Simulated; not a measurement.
# ScCl: response to strain, part 2 of 2

ScCl is deformed so: equal xx and yy strain of -2 %. What stress and forces result, by LAPW, PAW and all-electron datasets made for the crystal?

DFT PBEsol; a database cell (COD). «Crystal datasets» are all-electron PAW datasets made for this crystal.

## 5. All-electron PAW on datasets made for the crystal

File input.yaml:

```yaml
crystal:
  lattice:
    - [1.7017708005, 0.9825178297, 8.90333]
    - [-1.7017708005, 0.9825178297, 8.90333]
    - [0.0, -1.9650356595, 8.90333]
  atoms:
    - { symbol: Sc, position: [0.2137, 0.2137, 0.2137] }
    - { symbol: Sc, position: [0.7863, 0.7863, 0.7863] }
    - { symbol: Cl, position: [0.3914, 0.3914, 0.3914] }
    - { symbol: Cl, position: [0.6086, 0.6086, 0.6086] }
kpoints:
  mp_grid: { grid: [10, 10, 10] }
scf:
  occupations: { method: fermi_dirac, width: 0.02 }
hamiltonian:
  xc: pbesol
  pseudopotentials: { kind: all_electron, datasets: crystal }
output:
  forces: true
  stress: true
  eigenvalues: true
  efg: { contact_densities: true }
```

Run with:

```console
dft run input.yaml --threads 1 --pin off --max-ram 4096MiB --backend cpu --events-out ev --progress --plain --runs-dir out
```

What it wrote:

```text
basis.fft_grid_basis auto: the FFT boxes are laid along the combinations [[1, 0, -1], [0, 1, -1], [0, 0, 1]] of the cell's own vectors, 3.404, 3.404 and 9.118 Å long. The dense box has 18×18×48 points. Along the cell's own vectors, as sized, it would have 48×48×48, 7.11 times as many. Of the 12 symmetry operations that the crystal satisfies within crystal.symmetry.tolerance (time reversal apart; of a slab, those that keep its plane) the dense box along the cell's own vectors carries 12, and the one as laid loses 8 of those. basis.fft_grid_basis: typed keeps the cell's own vectors: state it where this run's energies or levels are differenced outside the engine with another run's, or held beside a run that keeps those vectors.
hamiltonian.pseudopotentials.datasets: crystal makes datasets for this crystal and solves the spheres of its atoms anew in each pass: cutoff 240.0 eV, the density's 960.0 eV; for an error of 0.50 meV an atom under PBE, 2.0 meV for the cell; an energy difference from a run of another recipe may be off by several times the error for the cell, under r2SCAN by more, where some 0.1 meV an atom stays at smaller errors; Cl in spheres of 1.233 Å, 7 of its electrons in bands; Sc in spheres of 1.323 Å, 11 of its electrons in bands
band count auto-derived: 29 (N_el = 36.0; filled up to band 18; 22 by the electrons, moments and atoms)
Engine: dft
Pseudopotentials: kind: all_electron
Pseudopotential: Sc, paw, valence charge 11, recommended cutoff 240 eV (normal), Koelling and Harmon's equation, gaussian nucleus
Pseudopotential: Cl, paw, valence charge 7, recommended cutoff 240 eV (normal), Koelling and Harmon's equation, gaussian nucleus
Functional definition: PBEsol
  exchange = pbesol_x
  correlation = pbesol_c
Crystal: 4 atoms, lattice volume = 89.319 Å³
Basis set: ecut = 240 eV, 779 PW (Γ), FFT grids on a1−a3, a2−a3, a3, exchange–correlation on 36×36×96 points (8 copies of the dense FFT grid, shifted against one another)
Bands: 29, of which v1, the nominal top of the filled ones, is band 18 counted from 1 (17 counted from 0)
Symmetry: 12 space group operations
Space group: R-3m (ITA 166), of the structure as read, at distance tolerance 4.5e-5 Å
k-points: 116 of 1000
Non-local potential: Sc, projectors of the file, l = 0: 2, l = 1: 2, l = 2: 2
Non-local potential: Cl, projectors of the file, l = 0: 1, l = 1: 1, l = 2: 2
PAW form: soft (Blöchl's): semilocal exchange-correlation on the pseudo side does not see the compensation charge
PAW one-centre angular grid: Sc, 590 points (default); XC on its mesh's 1945 points in the sphere
PAW one-centre angular grid: Cl, 110 points (default); XC on its mesh's 1945 points in the sphere
Initial density: superposition of atomic densities (neutral atoms: chi_scale 0, normalization atom)
Initial wavefunctions: pseudopotential atomic-orbital guess
Functional: x = pbesol(κ = 0.804, μ = 0.12345679012345678), c = pbesol(β = 0.046)
iter 1 solved again at ethr=8.30e-3 eV; its pass at ethr=1.00e-1 eV (dr2=2.99e0 eV) is discarded
SCF iter   1: F=—  HF=-66627.277657 eV  |F-HF|=—  |Δ(HF+E_count)|=         —  Δρ=2.98e-2  dr2=2.91e0  ethr=8.30e-3  ⟨swp⟩=2.4  Hψ=17748  notcnv=0
preconditioner: auto → LDOS  [metal: Δε(μ)=0.006 eV  Ē_g=9.440 eV  σ=0.020 eV  W_gap=0.08  n_scr=24 (ndim 8)  ℏωp=17.6 eV  f_vac=0.015  D(μ)=9.96/eV (n_scr^D=144)  β→1.0]
SCF iter   2: F=—  HF=-66626.845542 eV  |F-HF|=—  |Δ(HF+E_count)|=   4.32e-1  Δρ=2.39e-2  dr2=5.81e-1  ethr=8.07e-3  ⟨swp⟩=4.1  Hψ=9187  notcnv=0  defer=8
SCF iter   3: F=—  HF=-66626.713635 eV  |F-HF|=—  |Δ(HF+E_count)|=   1.32e-1  Δρ=8.04e-3  dr2=2.54e-1  ethr=1.61e-3  ⟨swp⟩=3.7  Hψ=8965  notcnv=0  defer=7
SCF iter   4: F=—  HF=-66626.685969 eV  |F-HF|=—  |Δ(HF+E_count)|=   2.77e-2  Δρ=3.94e-3  dr2=9.52e-2  ethr=7.06e-4  ⟨swp⟩=3.1  Hψ=8497  notcnv=0  defer=6
SCF iter   5: F=—  HF=-66626.676173 eV  |F-HF|=—  |Δ(HF+E_count)|=   9.80e-3  Δρ=2.45e-3  dr2=1.39e-2  ethr=2.64e-4  ⟨swp⟩=4.1  Hψ=8009  notcnv=0  defer=14
SCF iter   6: F=—  HF=-66626.674008 eV  |F-HF|=—  |Δ(HF+E_count)|=   2.16e-3  Δρ=8.69e-4  dr2=1.87e-3  ethr=3.86e-5  ⟨swp⟩=3.9  Hψ=8195  notcnv=0  defer=7
SCF iter   7: F=—  HF=-66626.674034 eV  |F-HF|=—  |Δ(HF+E_count)|=   2.60e-5  Δρ=7.68e-4  dr2=6.66e-4  ethr=5.20e-6  ⟨swp⟩=3.1  Hψ=7776  notcnv=0  defer=8
iter 8 solved again at ethr=4.47e-8 eV; its pass at ethr=1.85e-6 eV (dr2=1.61e-5 eV) is discarded
SCF iter   8: F=—  HF=-66626.673840 eV  |F-HF|=—  |Δ(HF+E_count)|=   1.94e-4  Δρ=1.36e-4  dr2=1.43e-5  ethr=4.47e-8  ⟨swp⟩=3.1  Hψ=13486  notcnv=0  defer=1
eigensolver tolerance schedule: the retry pair's looser diagonalisation over-reported the residual by 0.13 of it (diagonalisation noise at 0.13 of the residual, at the tolerance the schedule requests for it); recorded, not acted on — ethr = c·dr2/N_el stays at c = 1.0e-1
SCF iter   9: F=—  HF=-66626.673841 eV  |F-HF|=—  |Δ(HF+E_count)|=   1.71e-6  Δρ=2.98e-5  dr2=9.02e-7  ethr=3.96e-8  ⟨swp⟩=3.0  Hψ=5995  notcnv=0  defer=1
SCF iter  10: F=—  HF=-66626.673841 eV  |F-HF|=—  |Δ(HF+E_count)|=   5.37e-8  Δρ=1.37e-5  dr2=1.49e-7  ethr=2.51e-9  ⟨swp⟩=3.4  Hψ=6796  notcnv=0  defer=1
SCF iter  11: F=—  HF=-66626.673841 eV  |F-HF|=—  |Δ(HF+E_count)|=  2.18e-10  Δρ=6.92e-6  dr2=2.85e-8  ethr=4.14e-10  ⟨swp⟩=3.0  Hψ=6273  notcnv=0  defer=1
SCF iter  12: F=—  HF=-66626.673864 eV  |F-HF|=—  |Δ(HF+E_count)|=   2.21e-5  Δρ=1.75e-5  dr2=5.52e-8  ethr=7.92e-11  ⟨swp⟩=4.0  Hψ=8461  notcnv=0
SCF iter  13: F=-66626.673864 eV  HF=-66626.673864 eV  |F-HF|=5.18e-8  |Δ(HF+E_count)|=   1.11e-7  Δρ=9.47e-6  dr2=5.65e-8  ethr=7.92e-11  ⟨swp⟩=4.0  Hψ=7745  notcnv=0
SCF 1 converged in 13 iterations: F = -66626.673857 eV  dr2 = 5.65e-8
  Residual-converged pass: ⟨swp⟩=3.1  Hψ=5507  notcnv=0  max |occ|·‖R‖ = 6.7e-6 eV (tolerance 6.7e-6 eV)  dr2=5.65e-8  dr2_onsite=6.19e-8  max |Δocc| = 7.0e-11
SCF converged after 13 iterations
Free energy (F): -66626.673857 eV
Harris-Foulkes:  -66626.673857 eV  (|F-HF|=5.18e-8)
Internal energy: -66626.654669 eV  (E = F + TS)
E sigma→0 (E₀):  -66626.664263 eV
Entropy (-TS):   -0.019188 eV (-4.797 meV/atom)
Past the cutoff: the bands carry plane waves up to 1.75 times it, of which those up to 1.5 times it add -0.000375 eV an atom, each by itself; the spheres take 0.000216 eV an atom off the energy for waves past 1.75 times it
By the cutoff:   a pressure is off by up to 0.006 GPa (1.2 times the spheres' own share and the shells' term, over an atom's volume, and 0.004 GPa: a bound that held against runs at twice the plane waves)
Past the cutoffs: a stress includes 0.0015 GPa for waves and charges beyond them, in addition to the slope of what the spheres take
In the spheres:  the bands' charges fall short by 4.0e-7 e at most (sound up to 1e-3)
Fermi energy:    8.255468 eV
--- Per-component energies (eV) ---
  The terms above E_closure are by the made datasets' own strengths, without shells solved beside the bands.
--- Forces (eV/Å), atoms counted from 1 ---
  atom   1  Sc     0.00000000    -0.00000000     0.24238574
  atom   2  Sc     0.00000000     0.00000000    -0.24238574
  atom   3  Cl     0.00000000    -0.00000000     0.18378330
  atom   4  Cl     0.00000000     0.00000000    -0.18378330
  max |Σ_I F_I| component: 2.78e-17 eV/Å
--- Stress (GPa, compression-positive) ---
        0.876055       0.000000       0.000000
        0.000000       0.876055       0.000000
        0.000000       0.000000      -0.131360
  P = ⅓ Tr σ = 0.5402 GPa (5.402 kbar)
--- PAW observables at the nuclei: V_zz in 10²¹ V/m², potentials from the cell's mean, atoms counted from 1 ---
  atom   1  Sc V_zz =    -2.043906   η = 0.0000   by run symmetry: allowed
            electrostatic potential = -2365.417987 V   contact ρ = 48472.746100 e/Å³
  atom   2  Sc V_zz =    -2.043906   η = 0.0000   by run symmetry: allowed
            electrostatic potential = -2365.417987 V   contact ρ = 48472.746100 e/Å³
  atom   3  Cl V_zz =    +1.268368   η = 0.0000   by run symmetry: allowed
            electrostatic potential = -1774.020660 V   contact ρ = 24042.743008 e/Å³
  atom   4  Cl V_zz =    +1.268368   η = 0.0000   by run symmetry: allowed
            electrostatic potential = -1774.020660 V   contact ρ = 24042.743008 e/Å³
--- Band table (eV; the first three rows and the last of 116) ---
  k-point 0: bands = ["-41.0762", "-41.0377", "-19.9093", "-19.7054", "-19.7054", "-19.6913", "-19.6658", "-19.6658", "-8.6373", "-8.4317", "1.9597", "3.1656", "4.6541", "4.6541", "4.7490", "4.7490", "6.0899", "8.4575", "9.7921", "9.7921", "9.8331", "10.2644", "10.2644", "10.6450", "10.6450", "11.5698"]
  k-point 1: bands = ["-41.0729", "-41.0361", "-19.9006", "-19.7442", "-19.7119", "-19.6892", "-19.6735", "-19.6694", "-8.5808", "-8.3848", "2.0738", "3.2256", "4.3126", "4.3557", "4.5896", "4.6975", "6.2816", "8.3947", "9.5582", "9.8286", "9.8959", "10.2894", "10.3511", "10.6718", "10.7555", "11.4792"]
  k-point 2: bands = ["-41.0641", "-41.0321", "-19.8797", "-19.8090", "-19.7447", "-19.7284", "-19.6792", "-19.6664", "-8.4283", "-8.2593", "2.3698", "3.3384", "3.5334", "3.6200", "4.4320", "4.5572", "6.5878", "8.2693", "9.0831", "9.8451", "9.9773", "10.4202", "10.6135", "10.8653", "11.0062", "11.6739"]
  k-point 115: bands = ["-41.0762", "-41.0377", "-19.9091", "-19.7054", "-19.7054", "-19.6914", "-19.6658", "-19.6658", "-8.6217", "-8.4485", "2.2210", "2.7411", "4.6837", "4.6837", "4.7185", "4.7185", "6.5508", "8.1015", "9.7731", "9.7731", "9.8758", "10.2982", "10.2982", "10.6340", "10.6340", "11.5755"]
```

Wall time 51 s (1 thread of Arm Neoverse V2, shared host); peak memory 0.97 GiB.

This run gives: pressure 0.54 GPa; no gap; largest force 0.242 eV/Å; Vzz Sc1 -2.04 (η = 0.00), Cl3 1.27 (η = 0.00) (10²¹ V/m²).

## 6. Side by side

Stress (GPa, compression positive):

```csv
method,xx,yy,zz,yz,xz,xy
LAPW,0.88,0.88,-0.13,0.00,0.00,0.00
PAW,0.87,0.87,-0.15,0.00,0.00,0.00
crystal datasets,0.88,0.88,-0.13,0.00,0.00,0.00
```

Forces (eV/Å):

```csv
atom,LAPW x,LAPW y,LAPW z,PAW x,PAW y,PAW z,crystal datasets x,crystal datasets y,crystal datasets z
Sc1,0.000,0.000,0.243,0.000,0.000,0.244,0.000,0.000,0.242
Sc2,0.000,0.000,-0.243,0.000,0.000,-0.244,0.000,0.000,-0.242
Cl3,0.000,0.000,0.184,0.000,0.000,0.186,0.000,0.000,0.184
Cl4,0.000,0.000,-0.184,0.000,0.000,-0.186,0.000,0.000,-0.184
```

| method | pressure (GPa) | largest force (eV/Å) | Vzz Sc1 (10²¹ V/m²) | Vzz Cl3 (10²¹ V/m²) | SCF cycles, by the record's count |
| --- | --- | --- | --- | --- | --- |
| LAPW | 0.54 | 0.243 | – | – | 10 |
| PAW | 0.53 | 0.244 | -1.99 | 1.28 | 9 |
| crystal datasets | 0.54 | 0.242 | -2.04 | 1.27 | 13 |

## 7. Results

This closing draws on all 2 parts.

```
                                 quantity                                           value
                                 pressure  LAPW 0.54, PAW 0.53, crystal datasets 0.54 GPa
largest shear or deviatoric stress (LAPW)                                        0.67 GPa
```

The largest part of the stress beyond the pressure is 0.67 GPa in size, in the zz component; the atoms are carried along and not relaxed. No run of the undeformed cell stands beside it, so pressure and stress hold what the given cell had before the change, as far as its symmetry allows. PAW: stress within 0.02 GPa of LAPW, forces within 3 meV/Å. Crystal datasets: stress within 0.01 GPa of LAPW, forces within 1 meV/Å.
